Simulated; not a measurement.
# K2ScTlF6 (Fm-3m): band structure, by script

Does K2ScTlF6 (Fm-3m) have a gap, and where are its band edges? Aim: a band structure, for K2ScTlF6 (Fm-3m), run from a script.

Program: an electronic-structure code, driven from Python. Level of theory: DFT PBEsol, plane waves, PAW. These are calculated values, not measurements.

### 1 The system

It takes space group Fm-3m (No. 225, cubic). The conventional cell has a = 9.347 Å, b = 9.347 Å, c = 9.347 Å, α = 90.00°, β = 90.00°, γ = 90.00°. K (site symmetry -43m) is surrounded by 12 F at 3.32 Å. Sc (site symmetry m-3m) has 6 F at 2.03 Å as nearest neighbours. Tl (site symmetry m-3m) has 6 F at 2.64 Å as nearest neighbours. F (site symmetry 4mm) is surrounded by 1 Sc at 2.03 Å and 1 Tl at 2.64 Å.

No structure file is read: the coordinates are typed or built in the script.

### 2 Script

k2sctlf6_bands.py reads:

```python
from pathlib import Path
import warnings

import dft as az
from ase import Atoms
import numpy as np

atoms = Atoms(
    ["K", "K", "Sc", "Tl", "F", "F", "F", "F", "F", "F"],
    scaled_positions=[
        (0.75, 0.75, 0.75),
        (0.25, 0.25, 0.25),
        (0.0, 0.0, 0.0),
        (0.5, 0.5, 0.5),
        (0.7826, 0.2174, 0.2174),
        (0.2174, 0.2174, 0.7826),
        (0.2174, 0.7826, 0.7826),
        (0.2174, 0.7826, 0.2174),
        (0.7826, 0.2174, 0.7826),
        (0.7826, 0.7826, 0.2174),
    ],
    cell=[
        (0.0, 4.673641, 4.673641),
        (4.673641, 0.0, 4.673641),
        (4.673641, 4.673641, 0.0),
    ],
    pbc=True,
)
k2sctlf6 = az.Crystal.from_ase(atoms)

path = [
    ("K", (0.375, 0.375, 0.75)),
    ("G", (0.0, 0.0, 0.0)),
    ("L", (0.5, 0.5, 0.5)),
    ("W", (0.5, 0.25, 0.75)),
    ("X", (0.5, 0.0, 0.5)),
]
model = (
    k2sctlf6.calculation()
    .functional(az.Functional.PBESOL)
    .basis(550)
    .kpoints(4)
    .occupations("fixed")
    .band_structure([point for _, point in path], intervals=4)
    .scf(extra_bands=6)
    .density()
    .electron_localization_function()
    .output_files(volumetric_format="npy")
)
with warnings.catch_warnings(record=True) as caught:
    warnings.simplefilter("always")
    done = model.run(threads=1)
print("warnings raised:", sorted(w.category.__name__ for w in caught) or "none")
summary = done.report

energy = summary["free_energy_ev"]
print("K2ScTlF6: {:.6f} eV = {:.6f} Ry = {:.6f} Ha".format(energy, energy / 13.605693, energy / 27.211386))
print("Fermi level {:.4f} eV, {} k-points, {} symmetry operations".format(summary["fermi_energy_ev"], summary["n_kpoints"], summary["n_symmetry_ops"]))

used = summary["setup"]
print("cutoffs (eV):", used["ecut_ev"], used["ecutrho_ev"], " FFT grid:", used["fft_dense"])
print("cell volume {:.3f} A^3, {} symmetry operations".format(used["cell_volume_ang3"], used["n_sym_ops"]))

folder = Path(done.write_results("elf"))
elf = np.load(folder / "elf.npy")
peak = np.unravel_index(elf.argmax(), elf.shape)
print(f"largest ELF {elf.max():.3f} at grid fractions", np.round(np.array(peak) / elf.shape, 3))
for level in (0.2, 0.5, 0.7, 0.8, 0.9):
    print(f"share of the cell with ELF over {level}: {np.mean(elf > level):.3f}")

bands = done.band_structure()
fermi = bands.fermi_energy_ev
print(f"zero of the bands: {fermi:.3f} eV, the Fermi level found on the SCF mesh")
levels = bands.channels[0].eigenvalues_ev - fermi
filled = round(summary["n_electrons"]) // 2
valence, conduction = levels[:, filled - 1], levels[:, filled]
print("k (fractions)              top valence  bottom conduction (eV)")
for k, lo, hi in zip(bands.kpoints_frac, valence, conduction):
    print(f"{k[0]:7.3f} {k[1]:7.3f} {k[2]:7.3f} {lo:12.3f} {hi:13.3f}")
print(f"on this path: least direct gap {np.min(conduction - valence):.3f} eV, least gap {conduction.min() - valence.max():.3f} eV")
```

### 3 The run

Run with:

```sh
> python k2sctlf6_bands.py
```

The log of the run:

```text
warnings raised: ['PlacementWarning']
K2ScTlF6: -21255.016474 eV = -1562.214911 Ry = -781.107455 Ha
Fermi level 2.4216 eV, 8 k-points, 48 symmetry operations
cutoffs (eV): 550.0 2200.0  FFT grid: [54, 54, 54]
cell volume 204.172 A^3, 48 symmetry operations
largest ELF 0.880 at grid fractions [0.87  0.704 0.722]
share of the cell with ELF over 0.2: 0.393
share of the cell with ELF over 0.5: 0.208
share of the cell with ELF over 0.7: 0.125
share of the cell with ELF over 0.8: 0.055
share of the cell with ELF over 0.9: 0.000
zero of the bands: 2.422 eV, the Fermi level found on the SCF mesh
k (fractions)              top valence  bottom conduction (eV)
  0.375   0.375   0.750       -0.363         5.136
  0.281   0.281   0.562       -0.179         4.874
  0.188   0.188   0.375       -0.232         4.752
  0.094   0.094   0.188       -0.490         4.938
  0.000   0.000   0.000       -0.661         5.172
  0.125   0.125   0.125       -0.538         4.996
  0.250   0.250   0.250       -0.289         4.780
  0.375   0.375   0.375       -0.080         4.664
  0.500   0.500   0.500        0.000         4.631
  0.500   0.438   0.562       -0.050         4.698
  0.500   0.375   0.625       -0.172         4.879
  0.500   0.312   0.687       -0.297         5.114
  0.500   0.250   0.750       -0.350         5.262
  0.500   0.188   0.688       -0.384         5.166
  0.500   0.125   0.625       -0.468         5.087
  0.500   0.062   0.562       -0.553         5.036
  0.500   0.000   0.500       -0.589         5.019
on this path: least direct gap 4.631 eV, least gap 4.631 eV
```

Wall time 12 s (1 thread of Intel Xeon Platinum 8488C (Sapphire Rapids), shared host); peak memory 0.63 GiB.

### 4 What the engine kept of the run

The report of the run holds:

| item | value |
| --- | --- |
| SCF cycles in all | 7 |
| k-points solved | 8 |
| plane waves | 5961 |
| bands | 48 |
| valence electrons | 84 |
| free energy (eV) | -21255.01647 |
| Fermi level (eV) | 2.422 |
| lowest empty less highest filled level on the mesh, by band count (eV) | 4.631 |

### 5 Bands along the path

The run's results hold a band table, bands.tsv.

bands.tsv at the labelled points (eV, zero at the valence-band top; the bands nearest the gap):

```tsv
point	band 39	band 40	band 41	band 42	band 43	band 44	band 45	band 46
K	-1.90	-1.89	-1.81	-0.36	5.14	5.26	5.49	5.55
Γ	-1.76	-1.76	-1.76	-0.66	5.17	5.43	5.43	5.43
L	-1.88	-1.88	-1.83	0.00	4.63	5.31	5.31	5.55
W	-1.91	-1.84	-1.84	-0.35	5.26	5.26	5.50	5.54
X	-1.91	-1.91	-1.77	-0.59	5.02	5.45	5.50	5.50
```

Highest filled and lowest empty level along the path:

```
distance (1/Å)  highest filled (eV)  lowest empty (eV)
          0.00                -0.36               5.14
          0.71                -0.66               5.17
          1.30                 0.00               4.63
          1.77                -0.35               5.26
          2.11                -0.59               5.02
```

### 6 Density on the grid

The maps below are laid out on this run's own conventional cell (a, b, c = 9.347, 9.347, 9.347 Å).

Density in the ac plane at y = 0.000 (fractional), which holds Sc and Tl and F.

Ten even steps from '0' (0.00 e/Å³) to '9' (13.12 e/Å³):
```
320013200002320000231002
000000000000000000000000
100000000000000000000000
830000000000000000000003
620000000002620000000002
000000000003830000000000
000000000000100000000000
000000000000000000000000
320000231002320013200002
641000693014541039600014
320000231002320013200002
000000000000000000000000
000000000000100000000000
000000000003830000000000
620000000002620000000002
830000000000000000000003
100000000000000000000000
000000000000000000000000
320013200002320000231002
541039600014641000693014
```
Columns run along a and rows up along c, over one cell in 24 and 20 even steps from the bottom left corner. Atoms in the plane (fractional): Sc at (0.00, 0.00), Sc at (0.50, 0.50), Tl at (0.00, 0.50), Tl at (0.50, 0.00), F at (0.22, 0.00), F at (0.72, 0.50), F at (0.00, 0.22), F at (0.50, 0.72), F at (0.28, 0.50), F at (0.78, 0.00), F at (0.00, 0.78), F at (0.50, 0.28).

ELF in the same plane.

Values, 12 rows by 12 columns:
```
0.51 0.05 0.62 0.73 0.06 0.40 0.42 0.39 0.06 0.73 0.63 0.05
0.79 0.62 0.02 0.05 0.01 0.06 0.12 0.06 0.01 0.05 0.02 0.63
0.70 0.73 0.05 0.00 0.05 0.73 0.70 0.73 0.05 0.00 0.05 0.73
0.12 0.06 0.01 0.05 0.02 0.62 0.79 0.63 0.02 0.05 0.01 0.06
0.42 0.40 0.06 0.73 0.62 0.05 0.51 0.05 0.63 0.73 0.06 0.39
0.22 0.42 0.12 0.70 0.79 0.51 0.00 0.51 0.79 0.70 0.12 0.42
0.42 0.39 0.06 0.73 0.63 0.05 0.51 0.05 0.62 0.73 0.06 0.40
0.12 0.06 0.01 0.05 0.02 0.63 0.79 0.62 0.02 0.05 0.01 0.06
0.70 0.73 0.05 0.00 0.05 0.73 0.70 0.73 0.05 0.00 0.05 0.73
0.79 0.63 0.02 0.05 0.01 0.06 0.12 0.06 0.01 0.05 0.02 0.62
0.51 0.05 0.63 0.73 0.06 0.39 0.42 0.40 0.06 0.73 0.62 0.05
0.00 0.51 0.79 0.70 0.12 0.42 0.22 0.42 0.12 0.70 0.79 0.51
```
Columns run along a and rows up along c, over one cell in 12 and 12 even steps from the bottom left corner. Atoms in the plane (fractional): Sc at (0.00, 0.00), Sc at (0.50, 0.50), Tl at (0.00, 0.50), Tl at (0.50, 0.00), F at (0.22, 0.00), F at (0.72, 0.50), F at (0.00, 0.22), F at (0.50, 0.72), F at (0.28, 0.50), F at (0.78, 0.00), F at (0.00, 0.78), F at (0.50, 0.28).

Both are smooth fields of the valence electrons: close to the nuclei they are not physical.

Maxima of ELF outside the ion cores: 0.82 in the shell around F, 0.6 Å from F.

### 7 The command-line twin

Run from a file, the same calculation prints its log.

input.yaml reads:

```yaml
crystal:
  lattice:
    - [0.0, 4.673641, 4.673641]
    - [4.673641, 0.0, 4.673641]
    - [4.673641, 4.673641, 0.0]
  atoms:
    - { symbol: K, position: [0.75, 0.75, 0.75] }
    - { symbol: K, position: [0.25, 0.25, 0.25] }
    - { symbol: Sc, position: [0.0, 0.0, 0.0] }
    - { symbol: Tl, position: [0.5, 0.5, 0.5] }
    - { symbol: F, position: [0.7826, 0.2174, 0.2174] }
    - { symbol: F, position: [0.2174, 0.2174, 0.7826] }
    - { symbol: F, position: [0.2174, 0.7826, 0.7826] }
    - { symbol: F, position: [0.2174, 0.7826, 0.2174] }
    - { symbol: F, position: [0.7826, 0.2174, 0.7826] }
    - { symbol: F, position: [0.7826, 0.7826, 0.2174] }
basis:
  ecutwfc: 550.0
kpoints:
  mp_grid: { grid: [4, 4, 4] }
  band_path:
    path:
      - [0.375, 0.375, 0.75]
      - [0.0, 0.0, 0.0]
      - [0.5, 0.5, 0.5]
      - [0.5, 0.25, 0.75]
      - [0.5, 0.0, 0.5]
    npoints: 4
hamiltonian:
  xc: pbesol
scf:
  n_extra_bands: 6
  occupations: { method: fixed }
output:
  write_density: true
  volumetric_format: npy
  elf: true
```

Run with:

```sh
> dft run input.yaml --threads 1 --pin off --max-ram 3072MiB --backend cpu --events-out ev --progress --plain --runs-dir out
```

The log of the run, cut to the lines that bear on the results:

```text
Warning: RAYON_NUM_THREADS=1 ignored (pool sized by the plan → 1); use --threads N
scf.n_extra_bands = 6 over 42 filled bands (N_el = 84.0): the run solves 48 bands
[...]
Pseudopotentials: kind: paw
Pseudopotential: K, paw, valence charge 9, recommended cutoff 420 eV (normal), K.paw
Pseudopotential: Sc, paw, valence charge 11, recommended cutoff 420 eV (normal), Sc.paw
Pseudopotential: Tl, paw, valence charge 13, recommended cutoff 420 eV (normal), Tl.paw
Pseudopotential: F, paw, valence charge 7, recommended cutoff 420 eV (normal), F.paw
Functional definition: PBEsol
[...]
Crystal: 10 atoms, lattice volume = 204.172 Å³
Basis set: ecut = 550 eV, 5961 PW (Γ)
Bands: 48, of which v1, the nominal top of the filled ones, is band 42 counted from 1 (41 counted from 0)
Symmetry: 48 space group operations
Space group: Fm-3m (ITA 225), of the structure as read, at distance tolerance 5.9e-5 Å
k-points: 8 of 64
[...]
SCF iter   1: F=—  HF=-21255.055292 eV  |F-HF|=—  |Δ(HF+E_count)|=         —  Δρ=1.01e-2  dr2=1.44e-1  ethr=1.77e-3  ⟨swp⟩=5.0  Hψ=1387  notcnv=0  defer=17
[...]
SCF iter   7: F=-21255.016474 eV  HF=-21255.016474 eV  |F-HF|=2.77e-8  |Δ(HF+E_count)|=   4.18e-7  Δρ=2.55e-6  dr2=1.50e-8  ethr=1.19e-10  ⟨swp⟩=10.1  Hψ=1378  notcnv=0
[...]
NSCF: frozen V_eff on 17 k-points
SCF converged after 7 iterations
Free energy (F): -21255.016474 eV
[...]
E sigma→0 (E₀):  -21255.016474 eV
Fermi energy:    2.421559 eV
[...]
--- Band table (eV; the first three rows and the last of 8) ---
[...]
```

It took 13 s on 1 thread of Intel Xeon Platinum 8488C (Sapphire Rapids), shared host; peak memory 0.59 GiB.

Script and command line differ by 0.000 meV in the energy.

### 8 What came out

```
                       quantity                                value
                    free energy  -21255.0165 eV (-2125.5016 eV/atom)
                gap on the path                      4.63 eV, direct
valence top / conduction bottom                          at L / at L
  highest ELF outside the cores          0.82, in the shell around F
```

**Reading.** Along this path the gap is 4.63 eV and direct, from the valence top at L to the conduction bottom at L. Spin-orbit coupling is left out, which matters for the heavy elements here. Caveats:
- A total without «per atom» is that of the cell as typed.
- No spin polarisation was allowed.
- The computed bands are complete only to about 5.6 eV above the Fermi level.
- Under fixed occupations the level called the Fermi level is the highest filled one on the SCF mesh; off the mesh a filled band can lie a little above it.
- Only differences from the Fermi energy are physical; the zero of the scale is a convention.
- Densities and potentials on the grid are those of the valence electrons, and inside the cores they hang on the potentials used.
- This cell is a computed structure, which may not be the phase found in nature.
- Levels are Kohn-Sham eigenvalues on this mesh, without spin-orbit coupling.
